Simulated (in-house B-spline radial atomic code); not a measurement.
# Fm⁴⁵⁺: excited configurations

Wanted: excitation energies of Fm⁴⁵⁺ as differences of total energies (ΔSCF).

Method: Dirac-Hartree-Fock, average of configuration, Fermi nucleus, basis-set limit. Code: in-house B-spline radial atomic code version 1.

**1. The atom as given**

* element: fermium (Z = 100)
* charge: +45
* electrons: 55
* configuration: [Kr] 4d10 4f9
* Hamiltonian: Dirac-Coulomb
* nucleus: Fermi, rms radius 5.885 fm

The outer shells:

[Kr] 4d10 4f9
```
[Kr] core
4d [↑↓][↑↓][↑↓][↑↓][↑↓]
4f [↑↓][↑↓][↑ ][↑ ][↑ ][↑ ][↑ ]
```

The boxes draw the filling by Hund's rule, which heavy ions in jj coupling don't follow; these runs average over all states of the configuration.

The run's settings:

```ini
Z = 100
electrons = 55.0
configuration = [Kr] 4d10 4f9
hamiltonian = dirac
method = hf
spin_polarised = False
nucleus = fermi
rms_radius = 5.885171946257791
mass_number = 257
atomic_mass = 257.095105419
speed_of_light = 137.035999084
```

From the earlier run of the reference: total energy -33648.148265 hartree. Levels, eight at most:

```
orbital  occupation  energy (eV)  <r> (bohr)
  3d5/2           6     -6377.28      0.1262
  4s1/2           2     -3696.79      0.2721
  4p1/2           2     -3499.33      0.2682
  4p3/2           4     -3086.09      0.3010
  4d3/2           4     -2777.18      0.2915
  4d5/2           6     -2700.64      0.3008
  4f5/2     3.85714     -2319.72      0.2762
  4f7/2     5.14286     -2297.60      0.2804
```

**2. Configuration [Kr] 4d9 4f9 7p1**

Changes to the settings of step 1:

```diff
@@ -2,3 +2,3 @@
 electrons = 55.0
-configuration = [Kr] 4d10 4f9
+configuration = [Kr] 4d9 4f9 7p1
 hamiltonian = dirac
```

From the run's result record (rounded, not every field):

```text
status: converged
iterations: 8
energy [hartree]: {"total": -33576.2867727, "kinetic": 43486.3872264, "nuclear": -84775.8105472, "coulomb": 8170.81298751, "exact_exchange": -457.676439404}
breit [hartree]: {"gaunt": 56.1565, "retardation": -5.805184, "frequency_dependence": -1.502569}
qed [hartree]: {"self_energy": 49.10105, "uehling": -14.05224, "wichmann_kroll": 0.8162056}
recoil [hartree]: 0.03971453
total_with_corrections [hartree]: -33491.5332974
orbitals [hartree, bohr; first row names the columns]:
  - ["name", "occ", "eps", "<r>"]
  - ["1s1/2", 2.0, -5328.275, 0.012005]
  - ["2s1/2", 2.0, -1093.0277, 0.049444]
  - ["2p1/2", 2.0, -1058.8391, 0.039548]
  - ["2p3/2", 4.0, -843.59762, 0.050881]
  - ["3s1/2", 2.0, -337.48407, 0.1288]
  - ["3p1/2", 2.0, -321.93235, 0.12039]
  - ["3p3/2", 4.0, -270.33022, 0.1402]
  - ["3d3/2", 4.0, -246.5137, 0.1205]
  - ["3d5/2", 6.0, -236.63934, 0.12621]
  - ["4s1/2", 2.0, -137.61492, 0.27135]
  - ["4p1/2", 2.0, -130.33634, 0.26742]
  - ["4p3/2", 4.0, -115.03846, 0.29988]
  - ["4d3/2", 3.6, -103.81439, 0.29003]
  - ["4d5/2", 5.4, -100.97478, 0.29913]
  - ["4f5/2", 3.8571, -87.023226, 0.27438]
  - ["4f7/2", 5.1429, -86.199825, 0.27846]
  - ["7p1/2", 0.33333, -29.474627, 1.1552]
  - ["7p3/2", 0.66667, -27.87063, 1.2226]
sum_r [bohr^k]: {"-1": 848.053, "1": 11.33102, "2": 4.397364}
energy_minus_base [hartree]: 71.861492
energy_minus_base_with_corrections [hartree]: 71.7918746
```

Run time: 0.62 s. Hardware: 1 thread, shared host.

energy_minus_base is the energy less that of the reference run.

**3. Configuration [Kr] 4d10 4f8 5f1**

Changes to the settings of step 2:

```diff
@@ -2,3 +2,3 @@
 electrons = 55.0
-configuration = [Kr] 4d9 4f9 7p1
+configuration = [Kr] 4d10 4f8 5f1
 hamiltonian = dirac
```

Main fields:

```text
status: converged
iterations: 8
energy [hartree]: {"total": -33613.2478824, "kinetic": 43523.7816076, "nuclear": -84898.2478734, "coulomb": 8221.11803531, "exact_exchange": -459.899651933}
breit [hartree]: {"gaunt": 56.22493, "retardation": -5.816157, "frequency_dependence": -1.501728}
qed [hartree]: {"self_energy": 49.0974, "uehling": -14.05081, "wichmann_kroll": 0.8161147}
recoil [hartree]: 0.039731
total_with_corrections [hartree]: -33528.438402
orbitals [hartree, bohr; first row names the columns]:
  - ["name", "occ", "eps", "<r>"]
  - ["1s1/2", 2.0, -5327.0215, 0.012005]
  - ["2s1/2", 2.0, -1091.8401, 0.049449]
  - ["2p1/2", 2.0, -1057.6238, 0.039553]
  - ["2p3/2", 4.0, -842.42173, 0.050889]
  - ["3s1/2", 2.0, -336.59292, 0.12884]
  - ["3p1/2", 2.0, -321.01472, 0.12043]
  - ["3p3/2", 4.0, -269.45218, 0.14025]
  - ["3d3/2", 4.0, -245.59553, 0.12041]
  - ["3d5/2", 6.0, -235.73612, 0.12611]
  - ["4s1/2", 2.0, -136.87577, 0.27144]
  - ["4p1/2", 2.0, -129.61966, 0.26753]
  - ["4p3/2", 4.0, -114.32727, 0.3]
  - ["4d3/2", 4.0, -102.98083, 0.29039]
  - ["4d5/2", 6.0, -100.14191, 0.29954]
  - ["4f5/2", 3.4286, -86.30912, 0.27444]
  - ["4f7/2", 4.5714, -85.485811, 0.27853]
  - ["5f5/2", 0.42857, -49.933424, 0.56312]
  - ["5f7/2", 0.57143, -49.63869, 0.5673]
sum_r [bohr^k]: {"-1": 849.2774, "1": 10.7199, "2": 3.167818}
energy_minus_base [hartree]: 34.9003823
energy_minus_base_with_corrections [hartree]: 34.88677
```

Wall time 0.57 s (1 thread, shared host).

**4. Run with [Kr] 4d9 4f9 8f1**

Changes to the settings of step 3:

```diff
@@ -2,3 +2,3 @@
 electrons = 55.0
-configuration = [Kr] 4d10 4f8 5f1
+configuration = [Kr] 4d9 4f9 8f1
 hamiltonian = dirac
```

Main fields:

```text
status: converged
iterations: 8
energy [hartree]: {"total": -33566.0672166, "kinetic": 43473.6376003, "nuclear": -84737.2756163, "coulomb": 8155.16039692, "exact_exchange": -457.589597494}
breit [hartree]: {"gaunt": 56.13269, "retardation": -5.801696, "frequency_dependence": -1.501317}
qed [hartree]: {"self_energy": 49.0973, "uehling": -14.05182, "wichmann_kroll": 0.8161725}
recoil [hartree]: 0.03970248
total_with_corrections [hartree]: -33481.3361868
orbitals [hartree, bohr; first row names the columns]:
  - ["name", "occ", "eps", "<r>"]
  - ["1s1/2", 2.0, -5328.6448, 0.012005]
  - ["2s1/2", 2.0, -1093.3508, 0.049444]
  - ["2p1/2", 2.0, -1059.1701, 0.039548]
  - ["2p3/2", 4.0, -843.91787, 0.05088]
  - ["3s1/2", 2.0, -337.77101, 0.1288]
  - ["3p1/2", 2.0, -322.22046, 0.12039]
  - ["3p3/2", 4.0, -270.61485, 0.1402]
  - ["3d3/2", 4.0, -246.80457, 0.12049]
  - ["3d5/2", 6.0, -236.92872, 0.12621]
  - ["4s1/2", 2.0, -137.88543, 0.27134]
  - ["4p1/2", 2.0, -130.60644, 0.26742]
  - ["4p3/2", 4.0, -115.30627, 0.29986]
  - ["4d3/2", 3.6, -104.0861, 0.29]
  - ["4d5/2", 5.4, -101.24565, 0.2991]
  - ["4f5/2", 3.8571, -87.296202, 0.27433]
  - ["4f7/2", 5.1429, -86.472517, 0.27841]
  - ["8f5/2", 0.42857, -18.222364, 1.7643]
  - ["8f7/2", 0.57143, -18.157711, 1.7712]
sum_r [bohr^k]: {"-1": 847.6677, "1": 11.89816, "2": 6.310868}
energy_minus_base [hartree]: 82.0810481
energy_minus_base_with_corrections [hartree]: 81.9889853
```

It took 0.75 s on 1 thread, shared host.

**5. Configuration [Kr] 4d9 4f9 8d1**

Changes to the settings of step 4:

```diff
@@ -2,3 +2,3 @@
 electrons = 55.0
-configuration = [Kr] 4d9 4f9 8f1
+configuration = [Kr] 4d9 4f9 8d1
 hamiltonian = dirac
```

Main fields:

```text
status: converged
iterations: 8
energy [hartree]: {"total": -33567.3579573, "kinetic": 43475.2011329, "nuclear": -84740.7726423, "coulomb": 8155.80191556, "exact_exchange": -457.588363449}
breit [hartree]: {"gaunt": 56.13831, "retardation": -5.802542, "frequency_dependence": -1.501372}
qed [hartree]: {"self_energy": 49.09751, "uehling": -14.05179, "wichmann_kroll": 0.8161704}
recoil [hartree]: 0.03970424
total_with_corrections [hartree]: -33482.6219552
orbitals [hartree, bohr; first row names the columns]:
  - ["name", "occ", "eps", "<r>"]
  - ["1s1/2", 2.0, -5328.6095, 0.012005]
  - ["2s1/2", 2.0, -1093.3253, 0.049444]
  - ["2p1/2", 2.0, -1059.1416, 0.039548]
  - ["2p3/2", 4.0, -843.8933, 0.050881]
  - ["3s1/2", 2.0, -337.76334, 0.1288]
  - ["3p1/2", 2.0, -322.21148, 0.12039]
  - ["3p3/2", 4.0, -270.6073, 0.1402]
  - ["3d3/2", 4.0, -246.79522, 0.1205]
  - ["3d5/2", 6.0, -236.92013, 0.12621]
  - ["4s1/2", 2.0, -137.87746, 0.27134]
  - ["4p1/2", 2.0, -130.59859, 0.26741]
  - ["4p3/2", 4.0, -115.29721, 0.29986]
  - ["4d3/2", 3.6, -104.07802, 0.28998]
  - ["4d5/2", 5.4, -101.23741, 0.29908]
  - ["4f5/2", 3.8571, -87.288282, 0.27432]
  - ["4f7/2", 5.1429, -86.464511, 0.2784]
  - ["8d3/2", 0.4, -19.600646, 1.7008]
  - ["8d5/2", 0.6, -19.393081, 1.7197]
sum_r [bohr^k]: {"-1": 847.7026, "1": 11.84182, "2": 6.069455}
energy_minus_base [hartree]: 80.7903074
energy_minus_base_with_corrections [hartree]: 80.7032169
```

Run time: 0.76 s. Hardware: 1 thread, shared host.

**6. Run with [Kr] 4d10 4f8 5p1**

Changes to the settings of step 5:

```diff
@@ -2,3 +2,3 @@
 electrons = 55.0
-configuration = [Kr] 4d9 4f9 8d1
+configuration = [Kr] 4d10 4f8 5p1
 hamiltonian = dirac
```

Main fields:

```text
status: converged
iterations: 8
energy [hartree]: {"total": -33627.2911475, "kinetic": 43546.7204589, "nuclear": -84941.0423018, "coulomb": 8227.24846231, "exact_exchange": -460.217766784}
breit [hartree]: {"gaunt": 56.30405, "retardation": -5.827121, "frequency_dependence": -1.505993}
qed [hartree]: {"self_energy": 49.11099, "uehling": -14.05244, "wichmann_kroll": 0.8162398}
recoil [hartree]: 0.03974702
total_with_corrections [hartree]: -33542.4056837
orbitals [hartree, bohr; first row names the columns]:
  - ["name", "occ", "eps", "<r>"]
  - ["1s1/2", 2.0, -5326.6498, 0.012005]
  - ["2s1/2", 2.0, -1091.6362, 0.049453]
  - ["2p1/2", 2.0, -1057.3919, 0.039556]
  - ["2p3/2", 4.0, -842.22809, 0.050893]
  - ["3s1/2", 2.0, -336.51409, 0.12884]
  - ["3p1/2", 2.0, -320.93341, 0.12043]
  - ["3p3/2", 4.0, -269.37743, 0.14025]
  - ["3d3/2", 4.0, -245.50045, 0.12042]
  - ["3d5/2", 6.0, -235.64515, 0.12612]
  - ["4s1/2", 2.0, -136.81532, 0.27141]
  - ["4p1/2", 2.0, -129.56447, 0.26749]
  - ["4p3/2", 4.0, -114.26904, 0.3]
  - ["4d3/2", 4.0, -102.9056, 0.29042]
  - ["4d5/2", 6.0, -100.06599, 0.29956]
  - ["4f5/2", 3.4286, -86.227352, 0.27457]
  - ["4f7/2", 4.5714, -85.403095, 0.27865]
  - ["5p1/2", 0.33333, -67.515074, 0.49885]
  - ["5p3/2", 0.66667, -61.957699, 0.54539]
sum_r [bohr^k]: {"-1": 849.7053, "1": 10.6855, "2": 3.120611}
energy_minus_base [hartree]: 20.8571172
energy_minus_base_with_corrections [hartree]: 20.9194883
```

Run time: 0.61 s. Hardware: 1 thread, shared host.

Radial density 4πr²n(r) and radial functions P(r) = rR(r):

```
r (bohr)      4πr²n   4f7/2    5p3/2
 0.00116      43.32  0.0000   0.0072
 0.00171      66.36  0.0000   0.0144
 0.00252      96.22  0.0000   0.0284
 0.00373      129.5  0.0000   0.0554
 0.00550      155.8  0.0001   0.1040
 0.00813      162.7  0.0003   0.1872
  0.0120      148.8  0.0012   0.3128
  0.0177      142.2  0.0048   0.4661
  0.0262      172.7  0.0186   0.5705
  0.0387      196.7  0.0656   0.4546
  0.0571      165.8  0.2046  -0.0343
  0.0843      176.4  0.5439  -0.6670
   0.125      175.1  1.1684  -0.5772
   0.184      108.8  1.8447   0.5736
   0.272      119.7  1.9682   0.9498
   0.401      48.05  1.2292  -0.7709
   0.593      5.473  0.3535  -1.6548
   0.875     0.2847  0.0324  -0.5721
    1.29  0.0009822  0.0005  -0.0361
    1.91  2.861e-08  0.0000  -0.0002
```

Clear maxima of the radial density (full grid of the record): 0.0081, 0.039, 0.10, 0.27 bohr.

**7. Energies above the reference**

| net move | configuration | energy above the reference (eV) | with Breit, QED, recoil (eV) | largest <r> (bohr) |
| --- | --- | --- | --- | --- |
| 4f → 5p | [Kr] 4d10 4f8 5p1 | 567.55 | 569.25 | 0.545 |
| 4f → 5f | [Kr] 4d10 4f8 5f1 | 949.69 | 949.32 | 0.567 |
| 4d → 7p | [Kr] 4d9 4f9 7p1 | 1955.45 | 1953.56 | 1.22 |
| 4d → 8d | [Kr] 4d9 4f9 8d1 | 2198.42 | 2196.05 | 1.72 |
| 4d → 8f | [Kr] 4d9 4f9 8f1 | 2233.54 | 2231.03 | 1.77 |

Quantum defects of the promoted electron, δ = n − ζ/√(−2ε) with ζ = 46 and ε its orbital energy in hartree:

| promotion | δ |
| --- | --- |
| 4f → 5p | 0.928 |
| 4f → 5f | 0.389 |
| 4d → 7p | 0.897 |
| 4d → 8d | 0.630 |
| 4d → 8f | 0.373 |

The lowest of them is 4f → 5p at 567.55 eV and the highest 4d → 8f at 2233.54 eV. Two partly filled shells share a symmetry and can mix in the average, which may lower the energy, for: 4f → 5f; 4d → 8d; 4d → 8f. These are averages over configurations, without correlation, not spectroscopic levels.
